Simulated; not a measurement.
# Al3Ru2(001) (I4/mmm bulk, slab 13 Å thick): relaxation and tunnelling images

Aim: relax Al3Ru2(001) (I4/mmm bulk, slab 13 Å thick), then simulate its STM images at several biases.

Computed with an electronic-structure code (DFT PBE, scalar-relativistic, plane waves, PAW, unless a step's input says otherwise).

## Step 1: Starting point

Symmetry: P4/nmm, No. 129, tetragonal system. Conventional cell: a = 3.078 Å, b = 3.078 Å, c = 29.681 Å, α = 90.00°, β = 90.00°, γ = 90.00°. Al (site symmetry 4mm) is surrounded by 4 Ru at 2.51 Å and 1 Al at 2.77 Å. Ru (site symmetry 4mm) is surrounded by 8 Al at 2.51 to 2.65 Å. Al (site symmetry 4mm) is surrounded by 8 Ru at 2.65 Å and 2 Al at 2.77 Å. Ru (site symmetry 4mm) is surrounded by 9 Al at 2.51 to 2.86 Å. Al (site symmetry 4mm) has 5 Ru at 2.51 to 2.86 Å and 5 Al at 2.70 to 2.77 Å as nearest neighbours.

Structure file:

```
Al Ru
1.0
     3.07780    0.00000    0.00000
     0.00000    3.07780    0.00000
     0.00000    0.00000   29.68087
Al Ru
6 4
Direct
  0.50000 0.50000 0.28638
  0.50000 0.50000 0.37967
  0.50000 0.50000 0.47296
  0.00000 0.00000 0.52704
  0.00000 0.00000 0.62033
  0.00000 0.00000 0.71362
  0.00000 0.00000 0.32871
  0.00000 0.00000 0.43063
  0.50000 0.50000 0.56937
  0.50000 0.50000 0.67129
```

Slab cut from the bulk at the bulk's listed lattice constants, lower half held.

## Step 2: Relaxing the atoms

Input file input.yaml:

```yaml
crystal:
  lattice:
    - [3.07780175, 0.0, 0.0]
    - [0.0, 3.07780175, 0.0]
    - [0.0, 0.0, 29.6808740982]
  atoms:
    - { symbol: Al, position: [0.5, 0.5, 0.2863797061] }
    - { symbol: Ru, position: [0.0, 0.0, 0.328710871] }
    - { symbol: Al, position: [0.5, 0.5, 0.3796682659] }
    - { symbol: Ru, position: [0.0, 0.0, 0.4306256607] }
    - { symbol: Al, position: [0.5, 0.5, 0.4729568257] }
    - { symbol: Al, position: [0.0, 0.0, 0.5270431743] }
    - { symbol: Ru, position: [0.5, 0.5, 0.5693743393] }
    - { symbol: Al, position: [0.0, 0.0, 0.6203317341] }
    - { symbol: Ru, position: [0.5, 0.5, 0.671289129] }
    - { symbol: Al, position: [0.0, 0.0, 0.7136202939] }
basis:
  ecutwfc: 420.0
  fft_grid_basis: typed
kpoints:
  mp_grid: { grid: [8, 8, 1] }
hamiltonian:
  xc: pbe
scf:
  occupations: { method: gaussian, width: 0.1 }
output:
  forces: true
  eigenvalues: true
efield:
  axis: 3
  dipole_correction: true
  ramp_width: 0.04
relax:
  adjacent_minimum: "off"
  f_tol: 0.04
  max_steps: 40
  constraints: [{ sites: [0, 1, 2, 3, 4] }]
```

Launch:

```
> dft run input.yaml --threads 1 --pin off --max-ram 2211MiB --backend cpu --events-out ev --progress --plain --runs-dir out
```

Standard output:

```text
Warning: RAYON_NUM_THREADS=1 ignored (pool sized by the plan → 1); use --threads N
Engine: dft, x86_64-unknown-linux-gnu
Pseudopotentials: kind: paw
Pseudopotential: Al, paw, valence charge 3, recommended cutoff 420 eV (normal), Al.paw
Pseudopotential: Ru, paw, valence charge 16, recommended cutoff 420 eV (normal), Ru.paw
Functional definition: PBE
  parameter kappa = 0.804
  parameter beta = 0.06672455060314922
  exchange = pbe_x(kappa = kappa, mu = beta*pi^2/3)
  correlation = pbe_c(beta = beta)
Crystal: 10 atoms, lattice volume = 281.163 Å³
Basis set: ecut = 420 eV, 5523 PW (Γ), exchange–correlation on 48×48×400 points (8 copies of the dense FFT grid, shifted against one another)
Bands: 51, of which v1, the nominal top of the filled ones, is band 41 counted from 1 (40 counted from 0)
Symmetry: 8 space group operations
k-points: 15 of 64
Non-local potential: Al, projectors of the file, l = 0: 2, l = 1: 2, l = 2: 1
Non-local potential: Ru, projectors of the file, l = 0: 3, l = 1: 2, l = 2: 2, l = 3: 1
PAW form: soft (Blöchl's): semilocal exchange-correlation on the pseudo side does not see the compensation charge
PAW one-centre angular grid: Al, 110 points (default); XC on 64 Gauss nodes
PAW one-centre angular grid: Ru, 590 points (default); XC on 64 Gauss nodes
Initial density: superposition of atomic densities (neutral atoms: chi_scale 0, normalization atom), corrected by the library's trained network
Initial wavefunctions: pseudopotential atomic-orbital guess
Functional: x = pbe(κ = 0.804, μ = 0.2195149727645171), c = pbe(β = 0.06672455060314922)
SCF iter   1: F=—  HF=-26745.053358 eV  |F-HF|=—  |Δ(HF+E_count)|=         —  Δρ=3.77e-3  dr2=1.89e-1  ethr=1.77e-3  p=-0.000 e·Å  D=-1.07e-13 V/Å  ΔV_dip=0.00 eV  dr2_dipole=1.20e-6  V_vac-E_F(+/−)=3.68/3.68 eV  ⟨swp⟩=10.2  Hψ=3799  notcnv=0  defer=6
efield: sawtooth ramp at fractional position 0.9800 (placed from the atoms, in the widest stretch of the axis that holds none; the zero of the levels goes with the place), width 0.0400; the density the first Hamiltonian is built on has a dipole p = -0.000 e·Å; the dipole correction subtracts the counter field D = -1.07e-13 V/Å, which shifts the + side's vacuum level by +0.00 eV against the − side's; the planar-averaged density in the ramp window peaks in size at 3.3e-5 e/Å³
preconditioner: auto → LDOS  [insulator: Δε(μ)=0.126 eV  Ē_g=5.711 eV  σ=0.100 eV  W_gap=0.51  n_scr=56 (ndim 8)  ℏωp=15.7 eV  f_vac=0.452  D(μ)=1.23/eV (n_scr^D=8)  ε∞_Penn≈8.5  β→1.0]
SCF iter   2: F=—  HF=-26745.089602 eV  |F-HF|=—  |Δ(HF+E_count)|=   3.62e-2  Δρ=7.07e-3  dr2=3.39e-1  ethr=2.30e-4  p=-0.000 e·Å  D=-1.44e-4 V/Å  ΔV_dip=0.00 eV  dr2_dipole=3.02e-6  V_vac-E_F(+/−)=3.10/3.10 eV  ⟨swp⟩=2.5  Hψ=1468  notcnv=0  defer=53
SCF iter   3: F=—  HF=-26745.043437 eV  |F-HF|=—  |Δ(HF+E_count)|=   4.62e-2  Δρ=2.23e-3  dr2=3.38e-2  ethr=2.30e-4  p=-0.000 e·Å  D=-9.39e-5 V/Å  ΔV_dip=0.00 eV  dr2_dipole=9.81e-7  V_vac-E_F(+/−)=3.21/3.21 eV  ⟨swp⟩=2.0  Hψ=1105  notcnv=0  defer=53
SCF iter   4: F=—  HF=-26745.036952 eV  |F-HF|=—  |Δ(HF+E_count)|=   6.49e-3  Δρ=5.42e-4  dr2=1.26e-3  ethr=4.13e-5  p=-0.000 e·Å  D=-2.10e-5 V/Å  ΔV_dip=0.00 eV  dr2_dipole=3.21e-7  V_vac-E_F(+/−)=3.20/3.20 eV  ⟨swp⟩=2.0  Hψ=1097  notcnv=0  defer=43
SCF iter   5: F=—  HF=-26745.036880 eV  |F-HF|=—  |Δ(HF+E_count)|=   7.13e-5  Δρ=1.55e-4  dr2=1.89e-4  ethr=1.54e-6  p=-0.000 e·Å  D=-1.20e-5 V/Å  ΔV_dip=0.00 eV  dr2_dipole=3.05e-8  V_vac-E_F(+/−)=3.19/3.19 eV  ⟨swp⟩=2.7  Hψ=1409  notcnv=0  defer=42
SCF iter   6: F=-26745.036857 eV  HF=-26745.036858 eV  |F-HF|=8.38e-7  |Δ(HF+E_count)|=   2.24e-5  Δρ=3.54e-5  dr2=3.78e-6  ethr=4.88e-8  p=-0.000 e·Å  D=-4.28e-6 V/Å  ΔV_dip=0.00 eV  dr2_dipole=5.93e-9  V_vac-E_F(+/−)=3.19/3.19 eV  ⟨swp⟩=16.4  Hψ=4456  notcnv=0
SCF 1 converged in 6 iterations: F = -26745.036857 eV  dr2 = 3.78e-6
relax step   1: F+E_penalty+E_count = -26745.03685703 eV  Δ(F+E_penalty+E_count) = +0.000e0 eV  max|allowed force component| = 7.474e-1 eV/Å  Δτ_max = 0.0000 Å  (6 SCF iters, dr2 threshold 4.00e-5 eV, accepted)
Initial density: handed on by an earlier stage of this run
Initial wavefunctions: those handed on with the density
iter 1 solved again at ethr=1.73e-4 eV; its pass at ethr=3.10e-3 eV (dr2=1.42e-1 eV) is discarded
SCF iter   1: F=—  HF=-26745.078428 eV  |F-HF|=—  |Δ(HF+E_count)|=         —  Δρ=4.44e-3  dr2=1.41e-1  ethr=1.73e-4  p=-0.000 e·Å  D=-4.40e-6 V/Å  ΔV_dip=0.00 eV  dr2_dipole=2.11e-2  V_vac-E_F(+/−)=3.17/3.17 eV  ⟨swp⟩=1.9  Hψ=2294  notcnv=0  defer=50
efield: sawtooth ramp at fractional position 0.9800 (handed on by an earlier solve), width 0.0400; the density the first Hamiltonian is built on has a dipole p = -0.000 e·Å; the dipole correction subtracts the counter field D = -4.40e-6 V/Å, which shifts the + side's vacuum level by +0.00 eV against the − side's; the planar-averaged density in the ramp window peaks in size at 2.2e-6 e/Å³
preconditioner: auto → LDOS  [metal: Δε(μ)=0.022 eV  Ē_g=5.677 eV  σ=0.100 eV  W_gap=0.13  n_scr=56 (ndim 8)  ℏωp=15.7 eV  f_vac=0.452  D(μ)=1.79/eV (n_scr^D=10)  β→1.0]
SCF iter   2: F=—  HF=-26745.077575 eV  |F-HF|=—  |Δ(HF+E_count)|=   8.53e-4  Δρ=2.52e-3  dr2=1.22e-1  ethr=1.72e-4  p=-0.008 e·Å  D=-4.95e-3 V/Å  ΔV_dip=0.15 eV  dr2_dipole=2.51e-3  V_vac-E_F(+/−)=3.31/3.17 eV  ⟨swp⟩=2.7  Hψ=1273  notcnv=0  defer=50
SCF iter   3: F=—  HF=-26745.064358 eV  |F-HF|=—  |Δ(HF+E_count)|=   1.32e-2  Δρ=1.02e-3  dr2=1.02e-2  ethr=1.49e-4  p=-0.004 e·Å  D=-2.63e-3 V/Å  ΔV_dip=0.08 eV  dr2_dipole=1.68e-3  V_vac-E_F(+/−)=3.24/3.17 eV  ⟨swp⟩=2.0  Hψ=1165  notcnv=0  defer=50
SCF iter   4: F=—  HF=-26745.062446 eV  |F-HF|=—  |Δ(HF+E_count)|=   1.91e-3  Δρ=1.96e-4  dr2=1.75e-4  ethr=1.25e-5  p=-0.005 e·Å  D=-2.94e-3 V/Å  ΔV_dip=0.09 eV  dr2_dipole=1.13e-4  V_vac-E_F(+/−)=3.25/3.16 eV  ⟨swp⟩=2.5  Hψ=1169  notcnv=0  defer=50
SCF iter   5: F=—  HF=-26745.062465 eV  |F-HF|=—  |Δ(HF+E_count)|=   1.90e-5  Δρ=9.03e-5  dr2=4.88e-5  ethr=2.13e-7  p=-0.005 e·Å  D=-3.04e-3 V/Å  ΔV_dip=0.09 eV  dr2_dipole=1.08e-5  V_vac-E_F(+/−)=3.25/3.16 eV  ⟨swp⟩=2.5  Hψ=1281  notcnv=0  defer=50
SCF iter   6: F=-26745.062456 eV  HF=-26745.062460 eV  |F-HF|=3.87e-6  |Δ(HF+E_count)|=   4.44e-6  Δρ=2.45e-5  dr2=3.31e-6  ethr=4.26e-8  p=-0.005 e·Å  D=-3.05e-3 V/Å  ΔV_dip=0.09 eV  dr2_dipole=2.09e-6  V_vac-E_F(+/−)=3.25/3.16 eV  ⟨swp⟩=16.3  Hψ=3753  notcnv=0
SCF 2 converged in 6 iterations: F = -26745.062456 eV  dr2 = 3.31e-6
relax step   2: F+E_penalty+E_count = -26745.06245635 eV  Δ(F+E_penalty+E_count) = -2.560e-2 eV  max|allowed force component| = 1.321e-1 eV/Å  Δτ_max = 0.0820 Å  (6 SCF iters, dr2 threshold 3.49e-5 eV, accepted)
SCF iter   1: F=—  HF=-26745.065162 eV  |F-HF|=—  |Δ(HF+E_count)|=         —  Δρ=9.84e-4  dr2=7.02e-3  ethr=2.43e-4  p=-0.005 e·Å  D=-3.05e-3 V/Å  ΔV_dip=0.09 eV  dr2_dipole=3.77e-4  V_vac-E_F(+/−)=3.25/3.16 eV  ⟨swp⟩=2.0  Hψ=1397  notcnv=0  defer=43
efield: sawtooth ramp at fractional position 0.9800 (handed on by an earlier solve), width 0.0400; the density the first Hamiltonian is built on has a dipole p = -0.005 e·Å; the dipole correction subtracts the counter field D = -3.05e-3 V/Å, which shifts the + side's vacuum level by +0.09 eV against the − side's; the planar-averaged density in the ramp window peaks in size at 2.3e-6 e/Å³
preconditioner: auto → LDOS  [insulator: Δε(μ)=0.108 eV  Ē_g=5.705 eV  σ=0.100 eV  W_gap=0.53  n_scr=56 (ndim 8)  ℏωp=15.7 eV  f_vac=0.453  D(μ)=1.66/eV (n_scr^D=8)  ε∞_Penn≈8.5  β→1.0]
SCF iter   2: F=—  HF=-26745.065044 eV  |F-HF|=—  |Δ(HF+E_count)|=   1.18e-4  Δρ=6.09e-4  dr2=6.22e-3  ethr=8.56e-6  p=-0.004 e·Å  D=-2.65e-3 V/Å  ΔV_dip=0.08 eV  dr2_dipole=8.37e-5  V_vac-E_F(+/−)=3.23/3.15 eV  ⟨swp⟩=2.8  Hψ=1376  notcnv=0  defer=46
SCF iter   3: F=—  HF=-26745.064328 eV  |F-HF|=—  |Δ(HF+E_count)|=   7.16e-4  Δρ=2.50e-4  dr2=5.97e-4  ethr=7.58e-6  p=-0.005 e·Å  D=-3.46e-3 V/Å  ΔV_dip=0.10 eV  dr2_dipole=1.71e-5  V_vac-E_F(+/−)=3.26/3.15 eV  ⟨swp⟩=2.0  Hψ=1066  notcnv=0  defer=46
SCF iter   4: F=—  HF=-26745.064240 eV  |F-HF|=—  |Δ(HF+E_count)|=   8.77e-5  Δρ=6.86e-5  dr2=3.89e-5  ethr=7.28e-7  p=-0.006 e·Å  D=-3.62e-3 V/Å  ΔV_dip=0.11 eV  dr2_dipole=1.56e-5  V_vac-E_F(+/−)=3.26/3.15 eV  ⟨swp⟩=2.6  Hψ=1184  notcnv=0  defer=46
SCF iter   5: F=—  HF=-26745.064025 eV  |F-HF|=—  |Δ(HF+E_count)|=   2.15e-4  Δρ=2.60e-5  dr2=5.44e-6  ethr=4.75e-8  p=-0.006 e·Å  D=-3.74e-3 V/Å  ΔV_dip=0.11 eV  dr2_dipole=2.83e-6  V_vac-E_F(+/−)=3.26/3.15 eV  ⟨swp⟩=2.1  Hψ=1060  notcnv=0  defer=46
SCF iter   6: F=—  HF=-26745.064025 eV  |F-HF|=—  |Δ(HF+E_count)|=   5.15e-8  Δρ=8.78e-6  dr2=6.78e-7  ethr=6.64e-9  p=-0.006 e·Å  D=-3.82e-3 V/Å  ΔV_dip=0.11 eV  dr2_dipole=3.23e-7  V_vac-E_F(+/−)=3.26/3.15 eV  ⟨swp⟩=2.0  Hψ=997  notcnv=0  defer=46
SCF iter   7: F=—  HF=-26745.064025 eV  |F-HF|=—  |Δ(HF+E_count)|=   1.36e-7  Δρ=4.46e-6  dr2=1.02e-7  ethr=1.22e-10  p=-0.006 e·Å  D=-3.84e-3 V/Å  ΔV_dip=0.11 eV  dr2_dipole=5.68e-8  V_vac-E_F(+/−)=3.26/3.15 eV  ⟨swp⟩=13.7  Hψ=4232  notcnv=0
SCF iter   8: F=-26745.064025 eV  HF=-26745.064025 eV  |F-HF|=1.64e-9  |Δ(HF+E_count)|=   4.63e-8  Δρ=9.64e-7  dr2=3.85e-9  ethr=1.22e-10  p=-0.006 e·Å  D=-3.85e-3 V/Å  ΔV_dip=0.11 eV  dr2_dipole=1.46e-9  V_vac-E_F(+/−)=3.26/3.15 eV  ⟨swp⟩=6.4  Hψ=2678  notcnv=0
SCF 3 converged in 8 iterations: F = -26745.064025 eV  dr2 = 3.85e-9
relax step   3: F+E_penalty+E_count = -26745.06402502 eV  Δ(F+E_penalty+E_count) = -1.569e-3 eV  max|allowed force component| = 3.005e-2 eV/Å  Δτ_max = 0.0248 Å  (8 SCF iters, accepted)
SCF converged after 8 iterations
Free energy (F): -26745.064025 eV
Harris-Foulkes:  -26745.064025 eV  (|F-HF|=1.64e-9)
Internal energy: -26745.055632 eV  (E = F + TS)
E sigma→0 (E₀):  -26745.059828 eV
Entropy (-TS):   -0.008393 eV (-0.839 meV/atom)
Fermi energy:    5.518938 eV
Dipole field:    D = -0.003895 V/Å  (p = -0.006053 e·Å, saw-weighted, corrected)
Work function:   Φ+ = 3.2648 eV   Φ− = 3.1492 eV
Levels:          The Fermi level and band energies are counted from a zero that moves with the ramp; work functions are not
--- Per-component energies (eV) ---
  E_band       = -1284.280468
  E_kinetic    = 2217.082616
  E_local      = -98424.962660  (includes V_loc(G=0)·N_el)
  E_nonlocal   = 1438.675349
  E_hartree    = 47769.454082
  E_xc         = -1007.084849
  E_vxc        = -1139.039435  (∫ρ·V_xc dr)
  E_paw        = -16651.624289  (= ΣΔE_a)
  E_vpaw       = -914.950852  (= ΣTr[D̂ρ^β])
  E_aug_tail   = -0.000702  (compensation charges beyond the density's cutoff)
  E_efield     = 0.000012  (sawtooth field / dipole correction)
  E_vefield    = 0.005755  (∫n·V_field dr)
  E_ewald      = 37913.404810
  E_smearing   = -0.008393  (= −TS)
  E_closure    = -0.000000  (closes the sum)
  Σ components = -26745.064025   (vs F -26745.064025, Δ=0.00e0)
--- Forces (eV/Å), atoms counted from 1 ---
  atom   1  Al    -0.00000000     0.00000000     0.49550770
  atom   2  Ru     0.00000000     0.00000000    -0.73645864
  atom   3  Al    -0.00000000     0.00000000     0.13828595
  atom   4  Ru    -0.00000000     0.00000000    -0.04958375
  atom   5  Al     0.00000000     0.00000000     0.15551282
  atom   6  Al     0.00000000     0.00000000    -0.01066806
  atom   7  Ru    -0.00000000     0.00000000    -0.00392797
  atom   8  Al    -0.00000000     0.00000000    -0.01742249
  atom   9  Ru    -0.00000000     0.00000000    -0.00127194
  atom  10  Al     0.00000000     0.00000000     0.03004811
  max |Σ_I F_I| component: 2.17e-5 eV/Å
--- Band table (eV; the first three rows and the last of 15) ---
  k-point 0: bands = ["-66.4043", "-66.3718", "-66.3078", "-66.2994", "-36.4343", "-36.4210", "-36.4210", "-36.4008", "-36.4008", "-36.3896", "-36.3181", "-36.3050", "-36.3050", "-36.3029", "-36.2951", "-36.2951", "-4.5669", "-3.7360", "-3.3069", "-2.1372", "-1.0375", "0.4724", "0.9346", "1.8478", "1.9301", "2.0009", "2.0253", "2.3668", "2.4397", "3.8557", "4.0226", "4.0226", "4.1367", "4.1367", "4.7810", "4.7810", "4.9459", "4.9459", "5.2166", "5.2405", "5.4231", "5.4464", "6.3553", "6.6414", "8.0776", "8.4815", "8.7558", "9.3733", "9.9094", "10.2188", "10.2188"]
  k-point 1: bands = ["-66.4027", "-66.3702", "-66.3062", "-66.2979", "-36.4440", "-36.4317", "-36.4239", "-36.4190", "-36.3988", "-36.3870", "-36.3279", "-36.3179", "-36.3158", "-36.3031", "-36.3007", "-36.2931", "-4.3059", "-3.4590", "-3.0493", "-1.8725", "-0.8836", "0.5602", "1.1129", "1.9547", "2.0464", "2.0754", "2.1187", "2.4415", "2.5489", "3.4303", "3.9409", "4.0786", "4.1856", "4.2671", "4.4686", "4.6616", "4.7989", "4.8724", "4.9071", "4.9914", "5.1408", "5.1595", "6.5208", "6.7893", "8.2198", "8.6340", "8.8937", "8.9834", "9.5605", "9.8945", "10.1159"]
  k-point 2: bands = ["-66.3990", "-66.3664", "-66.3025", "-66.2941", "-36.4993", "-36.4796", "-36.4254", "-36.4142", "-36.3940", "-36.3828", "-36.3807", "-36.3727", "-36.3105", "-36.2983", "-36.2954", "-36.2883", "-3.5496", "-2.6673", "-2.3161", "-1.1496", "-0.5050", "0.6847", "1.5626", "1.9498", "2.0796", "2.1079", "2.4001", "2.5671", "2.7822", "3.1487", "3.6842", "3.9462", "4.1502", "4.2082", "4.2232", "4.2609", "4.2743", "4.3165", "4.4760", "4.5150", "4.9904", "5.0846", "6.7220", "6.9428", "7.5169", "7.9768", "8.1605", "8.4001", "9.4309", "9.5768", "10.1531"]
  k-point 14: bands = ["-66.3831", "-66.3506", "-66.2867", "-66.2784", "-36.5582", "-36.5582", "-36.5387", "-36.5387", "-36.4414", "-36.4414", "-36.4312", "-36.4312", "-36.4012", "-36.3564", "-36.2888", "-36.2738", "-0.6774", "-0.6678", "0.0186", "0.0189", "1.0895", "1.0895", "1.5070", "1.5070", "2.0241", "2.0241", "2.8187", "2.8187", "2.9080", "2.9765", "3.6979", "3.6979", "4.5251", "4.5746", "4.5942", "4.5942", "6.4807", "6.4807", "6.5679", "6.5769", "6.7090", "6.7228", "6.7747", "6.8629", "7.1065", "7.1847", "7.1847", "7.2192", "9.2662", "9.3215", "9.5387"]
--- Relaxed structure (3 steps of the walk, 3 accepted, 0 SCFs on fresh bases) ---
  F+E_penalty+E_count = -26745.06402502 eV   max|allowed force component| = 3.005e-2 eV/Å
  atoms:
    - { symbol: Al, position: [0.5, 0.5, 0.2863797061] }
    - { symbol: Ru, position: [0.0, 0.0, 0.328710871] }
    - { symbol: Al, position: [0.5, 0.5, 0.3796682659] }
    - { symbol: Ru, position: [0.0, 0.0, 0.4306256607] }
    - { symbol: Al, position: [0.5, 0.5, 0.4729568257] }
    - { symbol: Al, position: [-6.306371981488936e-35, 0.0, 0.5271268954088827] }
    - { symbol: Ru, position: [0.5, 0.5, 0.5702077413678959] }
    - { symbol: Al, position: [-6.061938958950605e-35, 0.0, 0.6207278199317947] }
    - { symbol: Ru, position: [0.5, 0.5, 0.6735245366968755] }
    - { symbol: Al, position: [-2.502994150792508e-34, 0.0, 0.7132987810601945] }
```

Wall time 31 s (1 thread of Intel Xeon 6975P-C (Granite Rapids), shared host); peak memory 0.57 GiB.

The steps of the relaxation:

```csv
step,energy from step 1 (eV/cell),largest force component (eV/Å)
1,0.0000,0.7474
2,-0.0256,0.1321
3,-0.0272,0.0300
```

Step 1 is the start.

A dipole layer in the vacuum cancels the field that periodic copies would set up if the slab's two faces differ.

Atoms 1, 2, 3, 4, 5, counted from 1, stay fixed.

From the log: work function 3.26 eV (top face), 3.15 eV (bottom face); dipole along +c -0.006 e·Å per cell.

(Part 1 of 2 ends here.)
